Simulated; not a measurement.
**CH6AlClSi: single points with varied inputs**

How do the results and run time of CH6AlClSi respond when the settings are drawn wide?

The runs use an electronic-structure code, Gaussian basis; the settings change from run to run.

### Step 1. The molecule

The structure was relaxed beforehand with PBE0-D4 in a triple-zeta def2 set.

SMILES `[CH3][AlH][SiH2]Cl`, 10 atoms, charge 0, spin multiplicity 1.

Atoms are counted from 1 here; the program's logs count them from 0.

Bond lengths: C1–Al2 1.947 Å, C1–H5 1.092 Å, C1–H6 1.096 Å, C1–H7 1.095 Å, Al2–Si3 2.466 Å, Al2–H8 1.592 Å, Si3–Cl4 2.081 Å, Si3–H9 1.491 Å, Si3–H10 1.490 Å. Angles: Al2–C1–H5 112.7°, Al2–C1–H6 110.4°, Al2–C1–H7 110.7°, H5–C1–H6 108.1°, H5–C1–H7 108.3°, H6–C1–H7 106.3°, C1–Al2–Si3 120.3°, C1–Al2–H8 121.3°, Si3–Al2–H8 118.4°, Al2–Si3–Cl4 109.2°, Al2–Si3–H9 113.9°, Al2–Si3–H10 114.0°, Cl4–Si3–H9 106.4°, Cl4–Si3–H10 106.4°, H9–Si3–H10 106.3°.

### Step 2. B2GP-PLYP/def2-TZVP

This run has coordinates scaled by 0.92, a point charge of -1.00 e beside it.

The input, in.yaml:

```yaml
crystal:
  periodic: [false, false, false]
  atoms:
    - {symbol: C, position_ang: [-1.468546, 0.471103, -0.805147]}
    - {symbol: Al, position_ang: [-0.549573, -0.612751, 0.285905]}
    - {symbol: Si, position_ang: [1.654206, -0.241203, 0.677729]}
    - {symbol: Cl, position_ang: [2.226143, 1.282360, -0.331026]}
    - {symbol: H, position_ang: [-0.894623, 1.187041, -1.213758]}
    - {symbol: H, position_ang: [-2.219619, 0.919666, -0.304439]}
    - {symbol: H, position_ang: [-1.898180, -0.053660, -1.550340]}
    - {symbol: H, position_ang: [-1.191575, -1.751165, 0.946952]}
    - {symbol: H, position_ang: [1.947949, 0.030642, 1.989358]}
    - {symbol: H, position_ang: [2.470271, -1.279138, 0.307525]}
basis:
  gaussian: {orbitals: def2-TZVP, point_charges: [{charge: -1.00, position_ang: [7.410, 0.688, 0.218]}]}
hamiltonian: {xc: {name: B2GP-PLYP}}
```

Started as:

```console
$ dft run in.yaml --threads 2 --pin off --events-out ev --progress --plain --max-ram 4352MiB
```

The log of the run:

```text
Functional definition: B2GP-PLYP
  name "B2GP-PLYP"
  cite "Karton, Tarnopolsky, Lamère, Schatz & Martin, J. Phys. Chem. A 112, 12868 (2008) doi:10.1021/jp801805p"
  cite "Becke, Phys. Rev. A 38, 3098 (1988) doi:10.1103/PhysRevA.38.3098"
  cite "Lee, Yang & Parr, Phys. Rev. B 37, 785 (1988) doi:10.1103/PhysRevB.37.785"
  parameter a = 0.65
  parameter c = 0.36
  exchange = (1 - a)*b88_x + a*exact_x
  correlation = (1 - c)*lyp_c + c*(mp2_os + mp2_ss)
1150 factors; integrals over basis functions are off by at most 9.6e-4 eV
mean field evaluation 1: about -28107.1573 eV, gradient 4.3e1 eV
mean field evaluation 2: about -28107.3124 eV, gradient 4.3e1 eV
mean field evaluation 4: about -28111.4054 eV, gradient 2.1e0 eV
mean field evaluation 8: about -28111.4234 eV, gradient 1.2e-1 eV
mean field evaluation 16: about -28111.4235 eV, gradient 2.9e-5 eV
mean field -28111.42347792 eV, -1033.0757582064 hartree, gradient 8.7e-6 eV, S^2 0.000000; 0 other end points of the search recorded, 0 dependent functions left out
16 core orbitals not correlated: weight in the atoms' cores, before any rotation towards them, 1.000 or more for the frozen orbitals, at most 0.000 for the correlated occupied ones
reference -28111.42362201 eV, -1033.0757635016 hartree; 12, 12 occupied and 150, 150 virtual orbitals, 1150 factors
second order -17.24398396 eV of doubles, -0.00000000 eV of singles
Total energy: -28117.63145624 eV, -1033.3038972016 hartree
```

Run time: 10 s. Hardware: 2 threads of AMD EPYC, shared host; peak memory 0.39 GiB.

### Step 3. revPBE0/def2-TZVPD

Set apart from the defaults: atoms shaken by 0.08 Å, D3(BJ) with three-body dispersion.

The input, in.yaml:

```yaml
crystal:
  periodic: [false, false, false]
  atoms:
    - {symbol: C, position_ang: [-1.655770, 0.429468, -0.930474]}
    - {symbol: Al, position_ang: [-0.669724, -0.656699, 0.233759]}
    - {symbol: Si, position_ang: [1.892720, -0.218809, 0.834812]}
    - {symbol: Cl, position_ang: [2.534239, 1.293722, -0.321664]}
    - {symbol: H, position_ang: [-1.019444, 1.171377, -1.435269]}
    - {symbol: H, position_ang: [-2.464144, 0.968499, -0.483697]}
    - {symbol: H, position_ang: [-1.981191, -0.137137, -1.463429]}
    - {symbol: H, position_ang: [-1.167136, -1.728213, 1.118318]}
    - {symbol: H, position_ang: [2.189892, 0.068113, 2.142092]}
    - {symbol: H, position_ang: [2.717183, -1.536420, 0.234997]}
basis:
  gaussian: {orbitals: def2-TZVPD}
hamiltonian: {xc: {name: revPBE0}, dispersion: d3bjatm}
output: {forces: true}
```

Launched as before.

The log of the run:

```text
Functional definition: revPBE0
  name "revPBE0"
  cite "Zhang & Yang, Phys. Rev. Lett. 80, 890 (1998) doi:10.1103/PhysRevLett.80.890"
  cite "Adamo & Barone, J. Chem. Phys. 110, 6158 (1999) doi:10.1063/1.478522"
  cite "Perdew, Burke & Ernzerhof, Phys. Rev. Lett. 77, 3865 (1996) doi:10.1103/PhysRevLett.77.3865"
  parameter a = 0.25
  parameter kappa = 1.245
  parameter beta = 0.06672455060314922
  exchange = (1 - a)*pbe_x(kappa = kappa, mu = beta*pi^2/3) + a*exact_x
  correlation = pbe_c(beta = beta)
1378 factors; their error is unknown
mean field evaluation 1: about -28118.9154 eV, gradient 5.9e1 eV
mean field evaluation 2: about -28115.8277 eV, gradient 6.2e1 eV
mean field evaluation 4: about -28126.5719 eV, gradient 2.3e0 eV
mean field evaluation 8: about -28126.5882 eV, gradient 3.3e-2 eV
mean field evaluation 16: about -28126.6269 eV, gradient 2.0e-5 eV
mean field -28126.62692973 eV, -1033.6344747551 hartree, gradient 2.0e-5 eV, S^2 0.000000; 0 other end points of the search recorded, 0 dependent functions left out
the calculation of the forces begins
reference -28126.62699257 eV, -1033.6344770645 hartree; 28, 28 occupied and 195, 195 virtual orbitals, 1378 factors
Total energy: -28127.07366039 eV, -1033.6508918041 hartree
Atom 0 at    -1.655770     0.429468    -0.930474 Å, force     7.033106    12.048483    10.096316 eV/Å
Atom 1 at    -0.669724    -0.656699     0.233759 Å, force     2.718434     1.183728     0.972613 eV/Å
Atom 2 at     1.892720    -0.218809     0.834812 Å, force    -1.515781    -3.269546    -3.370567 eV/Å
Atom 3 at     2.534239     1.293722    -0.321664 Å, force     0.606522     1.291561    -0.756956 eV/Å
Atom 4 at    -1.019444     1.171377    -1.435269 Å, force    -0.172029    -0.312237     0.002449 eV/Å
Atom 5 at    -2.464144     0.968499    -0.483697 Å, force    -0.555381     0.360731     0.580185 eV/Å
Atom 6 at    -1.981191    -0.137137    -1.463429 Å, force    -7.133360   -11.641517   -11.974108 eV/Å
Atom 7 at    -1.167136    -1.728213     1.118318 Å, force    -0.943705    -1.529784     0.881078 eV/Å
Atom 8 at     2.189892     0.068113     2.142092 Å, force     0.753390     0.399004     2.532948 eV/Å
Atom 9 at     2.717183    -1.536420     0.234997 Å, force    -0.791196     1.469578     1.036043 eV/Å
Dipole moment:    -0.482077    -0.117558    -0.043806 e Å
```

It took 13 s on 2 threads of AMD EPYC, shared host; peak memory 0.64 GiB.

Largest force 18.160 eV/Å, dipole 2.39 D.

### Step 4. RPBE/def2-TZVPD

Set apart from the defaults: atoms shaken by 0.03 Å, D3(BJ) dispersion.

The input, in.yaml:

```yaml
crystal:
  periodic: [false, false, false]
  atoms:
    - {symbol: C, position_ang: [-1.613293, 0.528888, -0.884111]}
    - {symbol: Al, position_ang: [-0.630486, -0.679583, 0.318319]}
    - {symbol: Si, position_ang: [1.775948, -0.224055, 0.768640]}
    - {symbol: Cl, position_ang: [2.400679, 1.439566, -0.315756]}
    - {symbol: H, position_ang: [-0.936445, 1.272849, -1.333178]}
    - {symbol: H, position_ang: [-2.394044, 0.985535, -0.273993]}
    - {symbol: H, position_ang: [-2.019098, -0.050749, -1.679272]}
    - {symbol: H, position_ang: [-1.244409, -1.870377, 1.008360]}
    - {symbol: H, position_ang: [2.135563, 0.086994, 2.049487]}
    - {symbol: H, position_ang: [2.654714, -1.357482, 0.387620]}
basis:
  gaussian: {orbitals: def2-TZVPD}
hamiltonian: {xc: {name: RPBE}, dispersion: d3bj}
output: {forces: true}
```

The command is unchanged.

The log of the run:

```text
Functional definition: RPBE
  name "RPBE"
  cite "Hammer, Hansen & Nørskov, Phys. Rev. B 59, 7413 (1999) doi:10.1103/PhysRevB.59.7413"
  cite "Perdew, Burke & Ernzerhof, Phys. Rev. Lett. 77, 3865 (1996) doi:10.1103/PhysRevLett.77.3865"
  parameter kappa = 0.804
  parameter beta = 0.06672455060314922
  exchange = rpbe_x(kappa = kappa, mu = beta*pi^2/3)
  correlation = pbe_c(beta = beta)
1299 factors; their error is unknown
mean field evaluation 1: about -28121.4273 eV, gradient 6.5e1 eV
mean field evaluation 2: about -28103.2976 eV, gradient 9.1e1 eV
mean field evaluation 4: about -28131.5476 eV, gradient 6.8e0 eV
mean field evaluation 8: about -28131.7107 eV, gradient 1.9e-1 eV
mean field evaluation 16: about -28131.6875 eV, gradient 3.5e-4 eV
mean field -28131.68752091 eV, -1033.8204480508 hartree, gradient 2.4e-5 eV, S^2 0.000000; 0 other end points of the search recorded, 0 dependent functions left out
the calculation of the forces begins
reference -28131.68758701 eV, -1033.8204504799 hartree; 28, 28 occupied and 195, 195 virtual orbitals, 1299 factors
Total energy: -28133.09528879 eV, -1033.8721825662 hartree
Atom 0 at    -1.613293     0.528888    -0.884111 Å, force     1.202980     0.155585     0.775688 eV/Å
Atom 1 at    -0.630486    -0.679583     0.318319 Å, force     0.998333     1.260427    -0.587780 eV/Å
Atom 2 at     1.775948    -0.224055     0.768640 Å, force    -1.110389    -0.640260    -2.471598 eV/Å
Atom 3 at     2.400679     1.439566    -0.315756 Å, force     0.053362     0.223379    -0.280742 eV/Å
Atom 4 at    -0.936445     1.272849    -1.333178 Å, force    -0.172573     0.102081     0.232941 eV/Å
Atom 5 at    -2.394044     0.985535    -0.273993 Å, force    -0.338543     0.285162    -0.125860 eV/Å
Atom 6 at    -2.019098    -0.050749    -1.679272 Å, force    -0.808523    -0.602334    -0.868553 eV/Å
Atom 7 at    -1.244409    -1.870377     1.008360 Å, force    -0.668339    -1.132293     0.624490 eV/Å
Atom 8 at     2.135563     0.086994     2.049487 Å, force     0.646625     0.606834     2.879425 eV/Å
Atom 9 at     2.654714    -1.357482     0.387620 Å, force     0.197067    -0.258580    -0.178011 eV/Å
Dipole moment:    -0.380896    -0.206536     0.056865 e Å
```

It took 7.5 s on 2 threads of AMD EPYC, shared host; peak memory 0.31 GiB.

Largest force 3.013 eV/Å, dipole 2.10 D.

### Step 5. RPBE/aug-cc-pVDZ

Set apart from the defaults: coordinates scaled by 0.96, a grid of angular degree 47, D3(BJ) dispersion.

The input, in.yaml:

```yaml
crystal:
  periodic: [false, false, false]
  atoms:
    - {symbol: C, position_ang: [-1.532396, 0.491586, -0.840153]}
    - {symbol: Al, position_ang: [-0.573468, -0.639392, 0.298336]}
    - {symbol: Si, position_ang: [1.726128, -0.251690, 0.707195]}
    - {symbol: Cl, position_ang: [2.322932, 1.338115, -0.345419]}
    - {symbol: H, position_ang: [-0.933520, 1.238652, -1.266530]}
    - {symbol: H, position_ang: [-2.316124, 0.959651, -0.317675]}
    - {symbol: H, position_ang: [-1.980710, -0.055993, -1.617746]}
    - {symbol: H, position_ang: [-1.243383, -1.827303, 0.988124]}
    - {symbol: H, position_ang: [2.032643, 0.031974, 2.075852]}
    - {symbol: H, position_ang: [2.577675, -1.334753, 0.320896]}
basis:
  gaussian: {orbitals: aug-cc-pVDZ, final_grid: {core_spheres: 20, valence_spheres: 16, degree: 47}}
hamiltonian: {xc: {name: RPBE}, dispersion: d3bj}
output: {forces: true}
```

Same command.

The log of the run:

```text
Functional definition: RPBE
  name "RPBE"
  cite "Hammer, Hansen & Nørskov, Phys. Rev. B 59, 7413 (1999) doi:10.1103/PhysRevB.59.7413"
  cite "Perdew, Burke & Ernzerhof, Phys. Rev. Lett. 77, 3865 (1996) doi:10.1103/PhysRevLett.77.3865"
  parameter kappa = 0.804
  parameter beta = 0.06672455060314922
  exchange = rpbe_x(kappa = kappa, mu = beta*pi^2/3)
  correlation = pbe_c(beta = beta)
1604 factors; their error is unknown
mean field evaluation 1: about -28118.3866 eV, gradient 6.8e1 eV
mean field evaluation 2: about -28099.7373 eV, gradient 9.4e1 eV
mean field evaluation 4: about -28130.0627 eV, gradient 6.5e0 eV
mean field evaluation 8: about -28130.2287 eV, gradient 1.5e-1 eV
mean field evaluation 16: about -28130.1631 eV, gradient 8.7e-5 eV
mean field -28130.16305940 eV, -1033.7644251237 hartree, gradient 1.7e-5 eV, S^2 0.000000; 0 other end points of the search recorded, 0 dependent functions left out
the calculation of the forces begins
reference -28130.16315978 eV, -1033.7644288124 hartree; 28, 28 occupied and 130, 130 virtual orbitals, 1604 factors
Total energy: -28131.64970520 eV, -1033.8190583489 hartree
Atom 0 at    -1.532396     0.491586    -0.840153 Å, force     0.349029    -0.235388     0.257675 eV/Å
Atom 1 at    -0.573468    -0.639392     0.298336 Å, force     0.624036    -0.332994     0.433997 eV/Å
Atom 2 at     1.726128    -0.251690     0.707195 Å, force    -1.180159    -1.023009     0.430590 eV/Å
Atom 3 at     2.322932     1.338115    -0.345419 Å, force     0.791211     2.174090    -1.446969 eV/Å
Atom 4 at    -0.933520     1.238652    -1.266530 Å, force     1.250867     1.547039    -0.878079 eV/Å
Atom 5 at    -2.316124     0.959651    -0.317675 Å, force    -1.614358     0.947072     1.075410 eV/Å
Atom 6 at    -1.980710    -0.055993    -1.617746 Å, force    -0.931151    -1.132392    -1.587128 eV/Å
Atom 7 at    -1.243383    -1.827303     0.988124 Å, force    -0.552431    -0.960597     0.556462 eV/Å
Atom 8 at     2.032643     0.031974     2.075852 Å, force     0.325955     0.274956     1.564319 eV/Å
Atom 9 at     2.577675    -1.334753     0.320896 Å, force     0.937001    -1.258776    -0.406275 eV/Å
Dipole moment:    -0.286427    -0.103496    -0.004322 e Å
```

It took 13 s on 2 threads of AMD EPYC, shared host; peak memory 0.27 GiB.

Largest force 2.729 eV/Å, dipole 1.46 D.

(Continued in part 2 of 2.)
